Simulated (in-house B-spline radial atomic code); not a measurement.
**Bh⁶⁸⁺: binding energies from hole states**

Wanted: ΔSCF binding energies of Bh⁶⁸⁺.

Method: Dirac-Hartree-Fock, average of configuration, Fermi nucleus, basis-set limit. Code: in-house B-spline radial atomic code version 1.

## Step 1: What is computed

| Property | Result |
| --- | --- |
| element | bohrium (Z = 107) |
| charge | +68 |
| electrons | 39 |
| configuration | [Kr] 4d3 |
| Hamiltonian | Dirac-Coulomb |
| nucleus | Fermi, rms radius 5.973 fm |

The outer shells:

[Kr] 4d3
```
[Kr] core
4d [↑ ][↑ ][↑ ][  ][  ]
```

The boxes draw the filling by Hund's rule, which heavy ions in jj coupling don't follow; these runs average over all states of the configuration.

Settings of the run:

```ini
Z = 107
electrons = 39.0
configuration = [Kr] 4d3
hamiltonian = dirac
method = hf
spin_polarised = False
nucleus = fermi
rms_radius = 5.973322202599964
mass_number = 270
atomic_mass = 270.133366
speed_of_light = 137.035999084
```

From the earlier run of the reference: total energy -37720.286689 hartree. Levels, eight at most:

```csv
orbital,occupation,energy (eV),<r> (bohr)
3p3/2,4,-10671.3,0.1270
3d3/2,4,-9981.79,0.1086
3d5/2,6,-9603.26,0.1145
4s1/2,2,-6218.65,0.2314
4p1/2,2,-5994.92,0.2260
4p3/2,4,-5288.77,0.2565
4d3/2,1.2,-4987.46,0.2433
4d5/2,1.8,-4857.51,0.2511
```

## Step 2: The 3d3/2 hole

In configurations, a minus sign after the shell means j = l − 1/2 and a plus sign j = l + 1/2; the count of electrons follows.

Changes to the settings of step 1:

```diff
@@ -1,4 +1,4 @@
 Z = 107
-electrons = 39.0
-configuration = [Kr] 4d3
+electrons = 38.0
+configuration = 1s2 2s2 2p6 3s2 3p6 3d-3 3d+6 4s2 4p6 4d3
 hamiltonian = dirac
```

From the run's result record (rounded, not every field):

```text
{
  "status": "converged",
  "iterations": 8,
  "energy [hartree]": {"total": -37353.7870613, "kinetic": 52246.3453088, "nuclear": -95141.6280214, "coulomb": 5966.09558045, "exact_exchange": -424.59992913},
  "breit [hartree]": {"gaunt": 69.9735, "retardation": -6.968469, "frequency_dependence": -2.086941},
  "qed [hartree]": {"self_energy": 68.24008, "uehling": -22.21024, "wichmann_kroll": 1.363625},
  "recoil [hartree]": 0.04173502,
  "total_with_corrections [hartree]": -37245.4337671,
  "orbitals [hartree, bohr; first row names the columns]": [
    ["name", "occ", "eps", "<r>"],
    ["1s1/2", 2.0, -6423.8711, 0.010697],
    ["2s1/2", 2.0, -1417.9575, 0.043872],
    ["2p1/2", 2.0, -1380.3074, 0.034549],
    ["2p3/2", 4.0, -1071.2963, 0.046965],
    ["3s1/2", 2.0, -493.03675, 0.11396],
    ["3p1/2", 2.0, -475.81916, 0.10582],
    ["3p3/2", 4.0, -398.95699, 0.12648],
    ["3d3/2", 3.0, -374.25552, 0.10802],
    ["3d5/2", 6.0, -360.2591, 0.11384],
    ["4s1/2", 2.0, -233.11121, 0.23001],
    ["4p1/2", 2.0, -224.95446, 0.22446],
    ["4p3/2", 4.0, -198.61234, 0.25457],
    ["4d3/2", 1.2, -187.65598, 0.24122],
    ["4d5/2", 1.8, -182.89196, 0.24876]
  ],
  "sum_r [bohr^k]": {"-1": 889.7306, "1": 4.983108, "2": 1.017646},
  "energy_minus_base [hartree]": 366.499627,
  "energy_minus_base_with_corrections [hartree]": 365.878667
}
```

Wall time 0.41 s (1 thread, shared host).

energy_minus_base is the energy less that of the reference run.

## Step 3: The 3d5/2 hole

Changes to the settings of step 2:

```diff
@@ -2,3 +2,3 @@
 electrons = 38.0
-configuration = 1s2 2s2 2p6 3s2 3p6 3d-3 3d+6 4s2 4p6 4d3
+configuration = 1s2 2s2 2p6 3s2 3p6 3d-4 3d+5 4s2 4p6 4d3
 hamiltonian = dirac
```

From the record:

```text
{
  "status": "converged",
  "iterations": 8,
  "energy [hartree]": {"total": -37367.6628609, "kinetic": 52289.0662875, "nuclear": -95206.4712796, "coulomb": 5974.83026968, "exact_exchange": -425.088138467},
  "breit [hartree]": {"gaunt": 70.1735, "retardation": -6.971063, "frequency_dependence": -2.076747},
  "qed [hartree]": {"self_energy": 68.20774, "uehling": -22.20889, "wichmann_kroll": 1.363549},
  "recoil [hartree]": 0.0417,
  "total_with_corrections [hartree]": -37259.133064,
  "orbitals [hartree, bohr; first row names the columns]": [
    ["name", "occ", "eps", "<r>"],
    ["1s1/2", 2.0, -6423.2531, 0.010697],
    ["2s1/2", 2.0, -1417.472, 0.043876],
    ["2p1/2", 2.0, -1380.0299, 0.034563],
    ["2p3/2", 4.0, -1070.6292, 0.046963],
    ["3s1/2", 2.0, -492.87016, 0.11399],
    ["3p1/2", 2.0, -476.21007, 0.10582],
    ["3p3/2", 4.0, -398.59439, 0.12654],
    ["3d3/2", 4.0, -374.1674, 0.10812],
    ["3d5/2", 5.0, -360.03097, 0.11386],
    ["4s1/2", 2.0, -233.06751, 0.23005],
    ["4p1/2", 2.0, -224.95603, 0.22447],
    ["4p3/2", 4.0, -198.55379, 0.25463],
    ["4d3/2", 1.2, -187.73014, 0.24103],
    ["4d5/2", 1.8, -182.77387, 0.24898]
  ],
  "sum_r [bohr^k]": {"-1": 890.3366, "1": 4.978649, "2": 1.016789},
  "energy_minus_base [hartree]": 352.623828,
  "energy_minus_base_with_corrections [hartree]": 352.17937
}
```

Wall time 0.42 s (1 thread, shared host).

## Step 4: The 4s hole

Changes to the settings of step 3:

```diff
@@ -2,3 +2,3 @@
 electrons = 38.0
-configuration = 1s2 2s2 2p6 3s2 3p6 3d-4 3d+5 4s2 4p6 4d3
+configuration = 1s2 2s2 2p6 3s2 3p6 3d10 4s1 4p6 4d3
 hamiltonian = dirac
```

From the record:

```text
{
  "status": "converged",
  "iterations": 8,
  "energy [hartree]": {"total": -37491.7994104, "kinetic": 52302.255943, "nuclear": -95432.2924101, "coulomb": 6068.54088563, "exact_exchange": -430.303828951},
  "breit [hartree]": {"gaunt": 70.33675, "retardation": -6.998908, "frequency_dependence": -2.088645},
  "qed [hartree]": {"self_energy": 67.83583, "uehling": -22.07242, "wichmann_kroll": 1.355861},
  "recoil [hartree]": 0.04153483,
  "total_with_corrections [hartree]": -37383.3894055,
  "orbitals [hartree, bohr; first row names the columns]": [
    ["name", "occ", "eps", "<r>"],
    ["1s1/2", 2.0, -6419.908, 0.010697],
    ["2s1/2", 2.0, -1413.642, 0.043889],
    ["2p1/2", 2.0, -1376.2416, 0.034564],
    ["2p3/2", 4.0, -1067.0247, 0.046986],
    ["3s1/2", 2.0, -490.33413, 0.11431],
    ["3p1/2", 2.0, -473.4913, 0.10607],
    ["3p3/2", 4.0, -396.57825, 0.12685],
    ["3d3/2", 4.0, -371.39237, 0.10851],
    ["3d5/2", 6.0, -357.43874, 0.11432],
    ["4s1/2", 1.0, -232.32522, 0.23065],
    ["4p1/2", 2.0, -223.7169, 0.22528],
    ["4p3/2", 4.0, -197.56633, 0.25565],
    ["4d3/2", 1.2, -186.79586, 0.24213],
    ["4d5/2", 1.8, -181.9641, 0.24995]
  ],
  "sum_r [bohr^k]": {"-1": 892.4433, "1": 4.87861, "2": 0.9789881},
  "energy_minus_base [hartree]": 228.487278,
  "energy_minus_base_with_corrections [hartree]": 227.923029
}
```

Run time: 0.42 s. Hardware: 1 thread, shared host.

## Step 5: The 4p1/2 hole

Changes to the settings of step 4:

```diff
@@ -2,3 +2,3 @@
 electrons = 38.0
-configuration = 1s2 2s2 2p6 3s2 3p6 3d10 4s1 4p6 4d3
+configuration = 1s2 2s2 2p6 3s2 3p6 3d10 4s2 4p-1 4p+4 4d3
 hamiltonian = dirac
```

From the record:

```text
{
  "status": "converged",
  "iterations": 8,
  "energy [hartree]": {"total": -37500.028634, "kinetic": 52313.5961251, "nuclear": -95446.3848165, "coulomb": 6063.90610938, "exact_exchange": -431.146051955},
  "breit [hartree]": {"gaunt": 70.15688, "retardation": -6.989638, "frequency_dependence": -2.099511},
  "qed [hartree]": {"self_energy": 68.11392, "uehling": -22.1653, "wichmann_kroll": 1.360428},
  "recoil [hartree]": 0.04195216,
  "total_with_corrections [hartree]": -37391.609912,
  "orbitals [hartree, bohr; first row names the columns]": [
    ["name", "occ", "eps", "<r>"],
    ["1s1/2", 2.0, -6420.4085, 0.010696],
    ["2s1/2", 2.0, -1413.9464, 0.04388],
    ["2p1/2", 2.0, -1376.3316, 0.034568],
    ["2p3/2", 4.0, -1067.2373, 0.046983],
    ["3s1/2", 2.0, -490.57401, 0.11419],
    ["3p1/2", 2.0, -473.43904, 0.10617],
    ["3p3/2", 4.0, -396.70375, 0.12684],
    ["3d3/2", 4.0, -371.45626, 0.10849],
    ["3d5/2", 6.0, -357.54729, 0.1143],
    ["4s1/2", 2.0, -231.938, 0.23079],
    ["4p1/2", 1.0, -224.19083, 0.22511],
    ["4p3/2", 4.0, -197.81471, 0.25548],
    ["4d3/2", 1.2, -186.61424, 0.24221],
    ["4d5/2", 1.8, -182.07433, 0.24986]
  ],
  "sum_r [bohr^k]": {"-1": 892.5779, "1": 4.883109, "2": 0.9808327},
  "energy_minus_base [hartree]": 220.258055,
  "energy_minus_base_with_corrections [hartree]": 219.702522
}
```

Run time: 0.42 s. Hardware: 1 thread, shared host.

## Step 6: The 4p3/2 hole

Changes to the settings of step 5:

```diff
@@ -2,3 +2,3 @@
 electrons = 38.0
-configuration = 1s2 2s2 2p6 3s2 3p6 3d10 4s2 4p-1 4p+4 4d3
+configuration = 1s2 2s2 2p6 3s2 3p6 3d10 4s2 4p-2 4p+3 4d3
 hamiltonian = dirac
```

From the record:

```text
{
  "status": "converged",
  "iterations": 8,
  "energy [hartree]": {"total": -37525.964221, "kinetic": 52424.2817545, "nuclear": -95599.1733142, "coulomb": 6080.96719233, "exact_exchange": -432.03985356},
  "breit [hartree]": {"gaunt": 70.38664, "retardation": -6.98899, "frequency_dependence": -2.046357},
  "qed [hartree]": {"self_energy": 68.14488, "uehling": -22.20029, "wichmann_kroll": 1.362942},
  "recoil [hartree]": 0.04163088,
  "total_with_corrections [hartree]": -37417.2637632,
  "orbitals [hartree, bohr; first row names the columns]": [
    ["name", "occ", "eps", "<r>"],
    ["1s1/2", 2.0, -6419.3812, 0.010697],
    ["2s1/2", 2.0, -1413.3483, 0.043884],
    ["2p1/2", 2.0, -1375.8707, 0.034564],
    ["2p3/2", 4.0, -1066.6149, 0.046991],
    ["3s1/2", 2.0, -490.11514, 0.11424],
    ["3p1/2", 2.0, -473.17719, 0.10608],
    ["3p3/2", 4.0, -396.21294, 0.12702],
    ["3d3/2", 4.0, -371.06405, 0.10853],
    ["3d5/2", 6.0, -357.09557, 0.11434],
    ["4s1/2", 2.0, -231.73867, 0.2308],
    ["4p1/2", 2.0, -223.76415, 0.22535],
    ["4p3/2", 3.0, -197.67058, 0.25549],
    ["4d3/2", 1.2, -186.67171, 0.24226],
    ["4d5/2", 1.8, -181.71505, 0.25007]
  ],
  "sum_r [bohr^k]": {"-1": 894.0065, "1": 4.854745, "2": 0.9654535},
  "energy_minus_base [hartree]": 194.322468,
  "energy_minus_base_with_corrections [hartree]": 194.048671
}
```

Run time: 0.42 s. Hardware: 1 thread, shared host.

## Step 7: The 4d hole

Changes to the settings of step 6:

```diff
@@ -2,3 +2,3 @@
 electrons = 38.0
-configuration = 1s2 2s2 2p6 3s2 3p6 3d10 4s2 4p-2 4p+3 4d3
+configuration = 1s2 2s2 2p6 3s2 3p6 3d10 4s2 4p6 4d2
 hamiltonian = dirac
```

From the record:

```text
{
  "status": "converged",
  "iterations": 8,
  "energy [hartree]": {"total": -37539.9059406, "kinetic": 52446.289729, "nuclear": -95631.0661281, "coulomb": 6080.09227854, "exact_exchange": -435.221820012},
  "breit [hartree]": {"gaunt": 70.51103, "retardation": -7.012658, "frequency_dependence": -2.081746},
  "qed [hartree]": {"self_energy": 68.19742, "uehling": -22.20045, "wichmann_kroll": 1.363032},
  "recoil [hartree]": 0.04172648,
  "total_with_corrections [hartree]": -37431.0875879,
  "orbitals [hartree, bohr; first row names the columns]": [
    ["name", "occ", "eps", "<r>"],
    ["1s1/2", 2.0, -6419.1875, 0.010697],
    ["2s1/2", 2.0, -1413.47, 0.043886],
    ["2p1/2", 2.0, -1375.8927, 0.034567],
    ["2p3/2", 4.0, -1066.7753, 0.046989],
    ["3s1/2", 2.0, -490.29021, 0.11421],
    ["3p1/2", 2.0, -473.30993, 0.10607],
    ["3p3/2", 4.0, -396.41153, 0.12687],
    ["3d3/2", 4.0, -371.18425, 0.10852],
    ["3d5/2", 6.0, -357.23332, 0.11433],
    ["4s1/2", 2.0, -232.00522, 0.23081],
    ["4p1/2", 2.0, -223.77713, 0.22533],
    ["4p3/2", 4.0, -197.63524, 0.25559],
    ["4d3/2", 0.8, -186.76499, 0.2422],
    ["4d5/2", 1.2, -181.94407, 0.25]
  ],
  "sum_r [bohr^k]": {"-1": 894.3045, "1": 4.862746, "2": 0.9694249},
  "energy_minus_base [hartree]": 180.380748,
  "energy_minus_base_with_corrections [hartree]": 180.224847
}
```

It took 0.39 s on 1 thread, shared host.

## Step 8: What the holes cost

| hole | ΔSCF (eV) | with Breit, QED, recoil (eV) | −ε of the parent (eV) | −ε less ΔSCF (eV) |
| --- | --- | --- | --- | --- |
| 3d3/2 | 9972.96 | 9956.07 | 9981.79 | 8.83 |
| 3d5/2 | 9595.38 | 9583.29 | 9603.26 | 7.88 |
| 4s | 6217.46 | 6202.10 | 6218.65 | 1.19 |
| 4p1/2 | 5993.53 | 5978.41 | 5994.92 | 1.40 |
| 4p3/2 | 5287.78 | 5280.33 | 5288.77 | 0.98 |
| 4d | 4908.41 | 4904.17 | - | - |

**Reading.** Relaxation of the remaining electrons brings each binding energy under −ε, by 8.8 eV for 3d3/2 and 0.98 eV for 4p3/2. The spin-orbit splitting of the 3d hole is 372.78 eV with those corrections. Two partly filled shells share a symmetry and can mix in the average, which may lower the energy, in these hole states: 3d3/2; 3d5/2. A dash stands where an open shell is averaged over j, so that no single parent level belongs to the hole. Values are for the free ion, measured from the vacuum level.
